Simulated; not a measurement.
**Diffusion barrier of N in ZnS**

How high is the barrier in ZnS when interstitial N hops to an equivalent place? Supercell of 16 sites; relaxed ends, then a climbing-image band.

Computed with an electronic-structure code (DFT PBE, scalar-relativistic, plane waves, PAW, unless a step's input says otherwise).

1 further run of the same task is left out (set aside as unsound or not needed).

### Step 1. The structure to begin with

The structure is cubic, space group F-43m (No. 216). Conventional cell: a = 5.442 Å, b = 5.442 Å, c = 5.442 Å, α = 90.00°, β = 90.00°, γ = 90.00°. Zn (site symmetry -43m) has 4 S at 2.36 Å in its first shell of neighbours. S (site symmetry -43m) has 4 Zn at 2.36 Å in its first shell of neighbours.

As a file:

```cif
data_structure
_symmetry_space_group_name_H-M 'P 1'
_symmetry_Int_Tables_number 1
_cell_length_a 3.8483
_cell_length_b 3.8483
_cell_length_c 3.8483
_cell_angle_alpha 60.000
_cell_angle_beta 60.000
_cell_angle_gamma 60.000
_cell_volume 40.30
loop_
_atom_site_label
_atom_site_type_symbol
_atom_site_fract_x
_atom_site_fract_y
_atom_site_fract_z
_atom_site_occupancy
Zn1 Zn 0.00000 0.00000 0.00000 1
S1 S 0.25000 0.25000 0.25000 1
```

It goes back to an entry of the Materials Project.

This cell was relaxed beforehand with the same method: volume 20.15 Å³/atom, gap on the mesh 2.02 eV.

### Step 2. The defect cell, relaxed

The supercell's rows are 0 -2 2; 0 0 2; -2 0 2 in vectors of the relaxed cell. Atom 17 is the N that will move.

Contents of input.yaml:

```yaml
crystal:
  lattice:
    - [0.0, 5.4423087484, -5.4423087484]
    - [5.4423087484, 5.4423087484, 0.0]
    - [5.4423087484, 0.0, -5.4423087484]
  atoms:
    - { symbol: Zn, position: [0.5, 0.5, 0.0] }
    - { symbol: Zn, position: [0.5, 0.0, 0.0] }
    - { symbol: Zn, position: [1.0, 0.5, 0.0] }
    - { symbol: Zn, position: [1.0, 0.0, 0.0] }
    - { symbol: Zn, position: [0.5, 0.5, 0.5] }
    - { symbol: Zn, position: [0.5, 0.0, 0.5] }
    - { symbol: Zn, position: [1.0, 0.5, 0.5] }
    - { symbol: Zn, position: [1.0, 0.0, 0.5] }
    - { symbol: S, position: [0.375, 0.375, 0.375] }
    - { symbol: S, position: [0.375, 0.875, 0.375] }
    - { symbol: S, position: [0.875, 0.375, 0.375] }
    - { symbol: S, position: [0.875, 0.875, 0.375] }
    - { symbol: S, position: [0.375, 0.375, 0.875] }
    - { symbol: S, position: [0.375, 0.875, 0.875] }
    - { symbol: S, position: [0.875, 0.375, 0.875] }
    - { symbol: S, position: [0.875, 0.875, 0.875] }
    - { symbol: "N", position: [0.7537998689, 0.7425297125, 0.7483637772], spin: 1.0 }
basis:
  ecutwfc: 420
  xc_grid: 2
kpoints:
  mp_grid: { grid: [2, 2, 2], shift: [0.0, 0.0, 0.0] }
hamiltonian:
  xc: pbe
scf:
  occupations: { method: gaussian, width: 0.02 }
output:
  forces: true
  stress: false
  eigenvalues: true
  populations: true
magnetization:
  spin_polarized: true
relax:
  adjacent_minimum: "off"
  f_tol: 0.02
  max_steps: 60
```

On the command line:

```bash
> dft run input.yaml --threads 4 --pin off --max-ram 10240MiB --backend cpu --events-out ev --progress --plain --runs-dir out
```

Standard output (excerpt; [...] marks lines left out):

```text
Warning: RAYON_NUM_THREADS=4 ignored (pool sized by the plan → 4); use --threads N
[...]
Pseudopotentials: kind: paw
Pseudopotential: Zn, paw, valence charge 12, recommended cutoff 420 eV (normal), Zn.paw
Pseudopotential: S, paw, valence charge 6, recommended cutoff 420 eV (normal), S.paw
Pseudopotential: N, paw, valence charge 5, recommended cutoff 420 eV (normal), N.paw
Functional definition: PBE
[...]
Crystal: 17 atoms, lattice volume = 322.388 Å³
Basis set: ecut = 420 eV, 6231 PW (Γ), exchange–correlation on 108×108×108 points (8 copies of the dense FFT grid, shifted against one another)
Bands: 92, of which v1, the nominal top of the filled ones, is band 75 counted from 1 (74 counted from 0)
Symmetry: 1 space group operations
Space group: P1 (ITA 1), of the structure as read, at distance tolerance 6.9e-5 Å
Magnetic group: BNS 1.1 (UNI 1), of the structure as read, at distance tolerance 6.9e-5 Å
k-points: 8
[...]
Starting moments: Σ|m| = 1 μB on 1 of 17 sites
[...]
SCF iter   1: F=—  HF=-34160.486873 eV  |F-HF|=—  |Δ(HF+E_count)|=         —  Δρ=2.67e-2 (↑2.67e-2 ↓2.33e-2)  dr2=9.85e0  dr2_m=3.70e-2  M=1.000 μB ∫|m|=1.036 μB  β_m=0.30  ethr=3.10e-3  ⟨swp⟩=6.2  Hψ=5564  notcnv=0  defer=11
[...]
spin=Collinear: Resta preconditioning applied to the charge; magnetization (m = ρ↑ − ρ↓) channel mixes plain (no charge-response kernel on spin).
[...]
spin=Collinear: Kerker preconditioning applied to the charge; magnetization (m = ρ↑ − ρ↓) channel mixes plain (no charge-response kernel on spin).
[...]
spin-set hold released at iteration 7 (site moments contracting): the magnetisation degrees of freedom join the quasi-Newton model from the next iteration; the mixer history was flushed
[...]
SCF iter  28: F=-34158.867199 eV  HF=-34158.865280 eV  |F-HF|=1.92e-3  |Δ(HF+E_count)|=   2.27e-3  Δρ=1.12e-3 (↑9.14e-4 ↓1.12e-3)  dr2=1.37e-3  dr2_m=2.70e-3  M=2.250 μB ∫|m|=2.279 μB  β_m=0.42  ethr=8.68e-7  ⟨swp⟩=2.0  Hψ=2685  notcnv=0  defer=160
```

### Step 3. More of the same log: N interstitial, charge +0, atoms relaxed

The log, continued (excerpt; [...] marks lines left out):

```text
SCF iter  29: F=-34158.867575 eV  HF=-34158.866431 eV  |F-HF|=1.14e-3  |Δ(HF+E_count)|=   1.15e-3  Δρ=8.65e-4 (↑8.30e-4 ↓8.65e-4)  dr2=1.33e-3  dr2_m=1.81e-3  M=2.253 μB ∫|m|=2.282 μB  β_m=0.44  ethr=8.68e-7  ⟨swp⟩=2.0  Hψ=2514  notcnv=0  defer=160
[...]
at 20 of the mixer's solves, the last at iteration 44, it left a direction of its history that read negative out of its fit and stepped the other way along it
[...]
relax step   1: F+E_penalty+E_count = -34158.92257246 eV  Δ(F+E_penalty+E_count) = +0.000e0 eV  max|allowed force component| = 6.460e-1 eV/Å  Δτ_max = 0.0000 Å  (51 SCF iters, dr2 threshold 1.00e-5 eV, accepted)
[...]
relax step   2: F+E_penalty+E_count = -34159.05561872 eV  Δ(F+E_penalty+E_count) = -1.330e-1 eV  max|allowed force component| = 3.102e-1 eV/Å  Δτ_max = 0.0485 Å  (5 SCF iters, dr2 threshold 2.61e-5 eV, accepted)
[...]
relax step   3: F+E_penalty+E_count = -34159.08832340 eV  Δ(F+E_penalty+E_count) = -3.270e-2 eV  max|allowed force component| = 4.560e-2 eV/Å  Δτ_max = 0.0480 Å  (6 SCF iters, dr2 threshold 6.02e-6 eV, accepted)
[...]
spin=Collinear: Resta preconditioning applied to the charge; magnetization (m = ρ↑ − ρ↓) channel mixes plain (no charge-response kernel on spin).
[...]
SCF iter   5: F=—  HF=-34159.089102 eV  |F-HF|=—  |Δ(HF+E_count)|=   4.20e-7  Δρ=7.36e-6 (↑7.02e-6 ↓7.36e-6)  dr2=4.61e-7  dr2_m=6.50e-8  M=3.000 μB ∫|m|=3.039 μB  β_m=0.76  ethr=4.08e-9  ⟨swp⟩=2.0  Hψ=2374  notcnv=0  defer=188
```

### Step 4. The log goes on: N interstitial, charge +0, atoms relaxed

The log, continued:

```text
SCF iter   6: F=—  HF=-34159.089102 eV  |F-HF|=—  |Δ(HF+E_count)|=   1.18e-8  Δρ=2.47e-6 (↑2.47e-6 ↓2.10e-6)  dr2=1.09e-7  dr2_m=1.13e-9  M=3.000 μB ∫|m|=3.039 μB  β_m=0.76  ethr=6.71e-11  ⟨swp⟩=10.4  Hψ=6550  notcnv=0
SCF iter   7: F=-34159.089102 eV  HF=-34159.089102 eV  |F-HF|=1.07e-8  |Δ(HF+E_count)|=   2.68e-9  Δρ=1.20e-6 (↑1.11e-6 ↓1.20e-6)  dr2=2.43e-8  dr2_m=2.66e-10  M=3.000 μB ∫|m|=3.039 μB  ethr=6.71e-11  ⟨swp⟩=3.8  Hψ=4397  notcnv=0
SCF 4 converged in 7 iterations: F = -34159.089102 eV  dr2 = 2.43e-8
relax step   4: F+E_penalty+E_count = -34159.08910220 eV  Δ(F+E_penalty+E_count) = -7.788e-4 eV  max|allowed force component| = 3.631e-3 eV/Å  Δτ_max = 0.0149 Å  (7 SCF iters, accepted)
SCF converged after 7 iterations
Magnetization: 3.0000 μB (76.0000 up, 73.0000 down)
Absolute magnetization: 3.0412 μB (∫|ρ↑−ρ↓|, with the PAW one-centre terms)
Spin contamination: 0.0108 ħ² per cell (⟨S²⟩ above its minimum at these occupations)
Per-site moments (μB) at R_I (Å): [(0.007799216020118538, 0.9727825955834237), (0.007659778251865213, 0.9726925127090502), (0.007786736126697062, 0.9727697312189587), (0.08348792510300548, 0.9393180401690282), (0.00025476109750891923, 0.9702565221064987), (0.007738712559353568, 0.9727629652145918), (0.007869899744810855, 0.9728858863420314), (0.007726773347368436, 0.9727469598763868), (0.00359916334319404, 0.9702565221064987), (0.003564727530915162, 0.9703510110482887), (0.003596329318606971, 0.9702737879154046), (0.1112006988259754, 0.9394370729000231), (0.003578798055905068, 0.970324853686543), (0.1105806979652966, 0.9393391560004479), (0.1117517698135822, 0.9396218853616706), (0.11047324085169791, 0.9393180401690282), (1.875871766369012, 1.0043853990270935)]
Free energy (F): -34159.089102 eV
Harris-Foulkes:  -34159.089102 eV  (|F-HF|=1.07e-8)
Internal energy: -34159.089102 eV  (E = F + TS)
E sigma→0 (E₀):  -34159.089102 eV
Fermi energy:    6.944378 eV
--- Per-component energies (eV) ---
  E_band       = 52.484339
  E_kinetic    = 2031.404969
  E_local      = -16475.939896  (includes V_loc(G=0)·N_el)
  E_nonlocal   = 5192.831800
  E_hartree    = 6867.310955
  E_xc         = -1932.699221
  E_vxc        = -1189.329868  (∫ρ·V_xc dr)
  E_paw        = -19556.918975  (= ΣΔE_a)
  E_vpaw       = -3241.095482  (= ΣTr[D̂ρ^β])
  E_aug_tail   = -0.002705  (compensation charges beyond the density's cutoff)
  E_ewald      = -10285.076029
  E_smearing   = -0.000000  (= −TS)
  E_closure    = 0.000000  (closes the sum)
  Σ components = -34159.089102   (vs F -34159.089102, Δ=0.00e0)
--- Forces (eV/Å), atoms counted from 1 ---
  atom   1  Zn     0.00074381     0.00116546     0.00120760
  atom   2  Zn    -0.00218610    -0.00013986    -0.00020312
  atom   3  Zn     0.00084447     0.00119545     0.00128475
  atom   4  Zn     0.00363065     0.00176901     0.00135184
  atom   5  Zn     0.00020992     0.00008778    -0.00002638
  atom   6  Zn    -0.00010656    -0.00070070    -0.00134628
  atom   7  Zn     0.00041452     0.00059968     0.00071086
  atom   8  Zn    -0.00001476    -0.00146905    -0.00067812
  atom   9  S     -0.00252932    -0.00252750     0.00104721
  atom  10  S      0.00096333     0.00142489     0.00134870
  atom  11  S     -0.00238807     0.00095686    -0.00235393
  atom  12  S      0.00014391     0.00021375     0.00026273
  atom  13  S      0.00020415    -0.00217055    -0.00214280
  atom  14  S      0.00016670     0.00086699    -0.00019621
  atom  15  S     -0.00157726    -0.00142384    -0.00144397
  atom  16  S      0.00023739    -0.00018210     0.00081722
  atom  17  N      0.00124366     0.00033400     0.00035995
  max |Σ_I F_I| component: 4.31e-7 eV/Å
--- Band table (eV; the first three rows and the last of 16) ---
  k-point 0 ↑: bands = ["-8.6667", "-6.8276", "-6.4262", "-6.4256", "-6.4253", "-6.0744", "-6.0743", "-6.0742", "-5.8235", "-0.5300", "-0.5287", "-0.5279", "-0.4953", "-0.4953", "-0.4411", "-0.4410", "-0.4408", "-0.3664", "-0.3664", "-0.3398", "-0.3397", "-0.3395", "-0.2878", "-0.1743", "-0.1741", "-0.1739", "-0.1277", "-0.1273", "-0.1270", "-0.0126", "-0.0126", "-0.0126", "-0.0002", "-0.0002", "0.0293", "0.0293", "0.0357", "0.0358", "0.0358", "0.0690", "0.0690", "0.0769", "0.1868", "0.1868", "0.1869", "0.1908", "0.1909", "0.1912", "0.1917", "0.4249", "0.4255", "0.4266", "1.0242", "1.3536", "1.3537", "1.5328", "2.6196", "2.6208", "2.6217", "3.6350", "3.6351", "3.6354", "4.5841", "4.5860", "4.5873", "4.9162", "4.9163", "4.9163", "4.9740", "4.9740", "5.6672", "5.6677", "5.6679", "6.1421", "6.1475", "6.1560", "7.8336", "9.0055", "9.0060", "9.0063", "9.3884", "9.4951", "9.4970", "9.4982", "9.7048", "9.7050", "11.7265", "12.3154", "12.3163", "12.3176", "12.4822", "12.4822"]
  k-point 1 ↑: bands = ["-8.6080", "-6.8913", "-6.5234", "-6.3583", "-6.3573", "-6.2515", "-6.1642", "-6.1641", "-5.5557", "-0.5731", "-0.5054", "-0.5037", "-0.4119", "-0.4051", "-0.4039", "-0.4038", "-0.3896", "-0.3893", "-0.3816", "-0.3811", "-0.3206", "-0.3201", "-0.3055", "-0.2540", "-0.2539", "-0.2537", "-0.2167", "-0.1577", "-0.1568", "-0.1538", "-0.1419", "-0.1419", "-0.0250", "-0.0249", "0.0015", "0.0017", "0.0266", "0.0267", "0.0288", "0.0391", "0.0392", "0.0464", "0.0489", "0.1259", "0.1440", "0.1446", "0.1626", "0.1629", "0.1635", "0.8513", "1.1294", "1.1296", "1.4240", "1.4253", "1.4397", "2.8113", "2.8149", "2.8528", "2.9403", "3.4134", "3.4593", "3.4599", "3.6474", "3.6482", "3.6943", "4.1958", "4.2173", "4.2178", "4.2617", "5.1148", "5.1172", "5.2964", "5.2964", "5.7588", "6.4326", "6.4455", "9.2116", "9.3066", "10.0853", "10.0908", "10.0919", "10.1344", "10.1367", "11.1129", "11.5442", "11.5467", "11.7328", "11.7818", "11.7821", "12.3457", "12.6476", "12.7640"]
  k-point 2 ↑: bands = ["-8.6079", "-6.8918", "-6.5239", "-6.3578", "-6.3574", "-6.2516", "-6.1642", "-6.1642", "-5.5549", "-0.5735", "-0.5046", "-0.5037", "-0.4117", "-0.4052", "-0.4041", "-0.4040", "-0.3893", "-0.3891", "-0.3814", "-0.3811", "-0.3202", "-0.3200", "-0.3056", "-0.2542", "-0.2539", "-0.2538", "-0.2169", "-0.1575", "-0.1571", "-0.1538", "-0.1419", "-0.1419", "-0.0249", "-0.0248", "0.0015", "0.0016", "0.0266", "0.0267", "0.0289", "0.0391", "0.0391", "0.0463", "0.0490", "0.1260", "0.1441", "0.1444", "0.1627", "0.1629", "0.1631", "0.8498", "1.1292", "1.1294", "1.4235", "1.4242", "1.4398", "2.8116", "2.8137", "2.8525", "2.9418", "3.4142", "3.4599", "3.4602", "3.6487", "3.6490", "3.6955", "4.1967", "4.2172", "4.2174", "4.2608", "5.1155", "5.1169", "5.2962", "5.2963", "5.7592", "6.4344", "6.4417", "9.2114", "9.3070", "10.0869", "10.0905", "10.0911", "10.1350", "10.1362", "11.1080", "11.5446", "11.5460", "11.7335", "11.7815", "11.7816", "12.3492", "12.6481", "12.7639"]
  k-point 7 ↓: bands = ["-7.2726", "-6.8061", "-6.3409", "-6.1945", "-6.1859", "-6.1857", "-6.1595", "-6.1594", "-4.0480", "-0.4631", "-0.4191", "-0.4187", "-0.4017", "-0.3972", "-0.3970", "-0.3859", "-0.3748", "-0.3748", "-0.3576", "-0.3571", "-0.2790", "-0.2788", "-0.2528", "-0.2489", "-0.2408", "-0.2408", "-0.2015", "-0.1410", "-0.1405", "-0.1396", "-0.1225", "-0.1225", "0.0011", "0.0013", "0.0123", "0.0126", "0.0401", "0.0403", "0.0526", "0.0556", "0.0630", "0.0631", "0.0909", "0.1519", "0.1734", "0.1735", "0.1785", "0.1789", "0.2467", "1.2340", "1.3191", "1.3198", "1.4531", "1.4541", "1.5063", "2.9617", "3.0458", "3.2911", "3.2919", "3.4625", "3.4876", "3.4880", "3.8830", "3.8838", "4.2401", "4.2614", "4.2718", "4.2723", "4.2949", "5.2672", "5.2686", "5.3471", "5.3472", "7.6456", "8.1729", "8.1831", "9.2546", "9.3839", "10.1068", "10.1241", "10.1250", "10.2963", "10.3017", "11.3529", "11.6222", "11.6231", "11.7589", "11.8330", "11.8334", "12.5656", "12.7821", "12.7824"]
--- Relaxed structure (4 steps of the walk, 4 accepted, 0 SCFs on fresh bases) ---
  F+E_penalty+E_count = -34159.08910220 eV   max|allowed force component| = 3.631e-3 eV/Å
  atoms:
    - { symbol: Zn, position: [0.5004405094153672, 0.49951148532148776, -7.948735699009335e-5] }
    - { symbol: Zn, position: [0.500102595668251, -0.0002412437141965651, -7.408778514156333e-5] }
    - { symbol: Zn, position: [1.00007623423208, 0.49947697893310006, -7.537975669447139e-5] }
    - { symbol: Zn, position: [1.000519711577248, -0.0009912546506572473, -0.00022195495232868456] }
    - { symbol: Zn, position: [0.5001038992776284, 0.49978959230716846, 0.4999431839610792] }
    - { symbol: Zn, position: [0.5002815342281932, -0.00025181624961206905, 0.4998469893887126] }
    - { symbol: Zn, position: [1.0000476323962095, 0.4996839256757931, 0.5001652302991862] }
    - { symbol: Zn, position: [1.000069726557479, -0.00025020981901069383, 0.4998172533534707] }
    - { symbol: S, position: [0.3753530514382989, 0.3750061329388203, 0.37518589797401236] }
    - { symbol: S, position: [0.37533103512263666, 0.8741176365487997, 0.3751578630896588] }
    - { symbol: S, position: [0.8744021528817028, 0.37500154750408, 0.37518500491779827] }
    - { symbol: S, position: [0.8794333337484834, 0.87887515966297, 0.3621798600985764] }
    - { symbol: S, position: [0.37534517895667147, 0.3749895521354283, 0.8742611365994839] }
    - { symbol: S, position: [0.3628839120760369, 0.8787110701253592, 0.8790258981228981] }
    - { symbol: S, position: [0.87956452294861, 0.36148234871883267, 0.879309467429868] }
    - { symbol: S, position: [0.879273484696172, 0.8786793757687894, 0.8789974849200993] }
    - { symbol: N, position: [0.7505713536789318, 0.7489394312928477, 0.7497394168963099] }
--- Löwdin populations: 17 sites ---
  site symbol       q [e]    m [muB]
     0     Zn     10.7163     0.0040
     1     Zn     10.7166     0.0040
     2     Zn     10.7163     0.0040
     3     Zn     10.7192     0.0644
     4     Zn     10.7205    -0.0000
     5     Zn     10.7165     0.0040
     6     Zn     10.7162     0.0040
     7     Zn     10.7165     0.0040
     8      S      7.0777     0.0050
     9      S      7.0779     0.0050
    10      S      7.0777     0.0050
    11      S      6.9456     0.1543
    12      S      7.0778     0.0050
    13      S      6.9459     0.1534
    14      S      6.9453     0.1551
    15      S      6.9460     0.1533
    16      N      5.5655     2.1732
  spilling = 0.010756 (of n_electrons = 149.000000)
```

Run time: 2.2 min. Hardware: 4 threads of Intel Xeon at 2.50GHz (Skylake/Cascade Lake), shared host; peak memory 1.2 GiB.

Step by step:

| step | energy from step 1 (eV/cell) | largest force component (eV/Å) |
| --- | --- | --- |
| 1 | 0.0000 | 0.6460 |
| 2 | -0.1330 | 0.3102 |
| 3 | -0.1658 | 0.0456 |
| 4 | -0.1665 | 0.0036 |

Step 1 is the start.

The atom that moved most is S15, by 0.08 Å.

The cell's moment is 3.00 μB; within the atoms' spheres the largest parts sit on N17 (1.88).

(Part 1 of 2 ends here.)
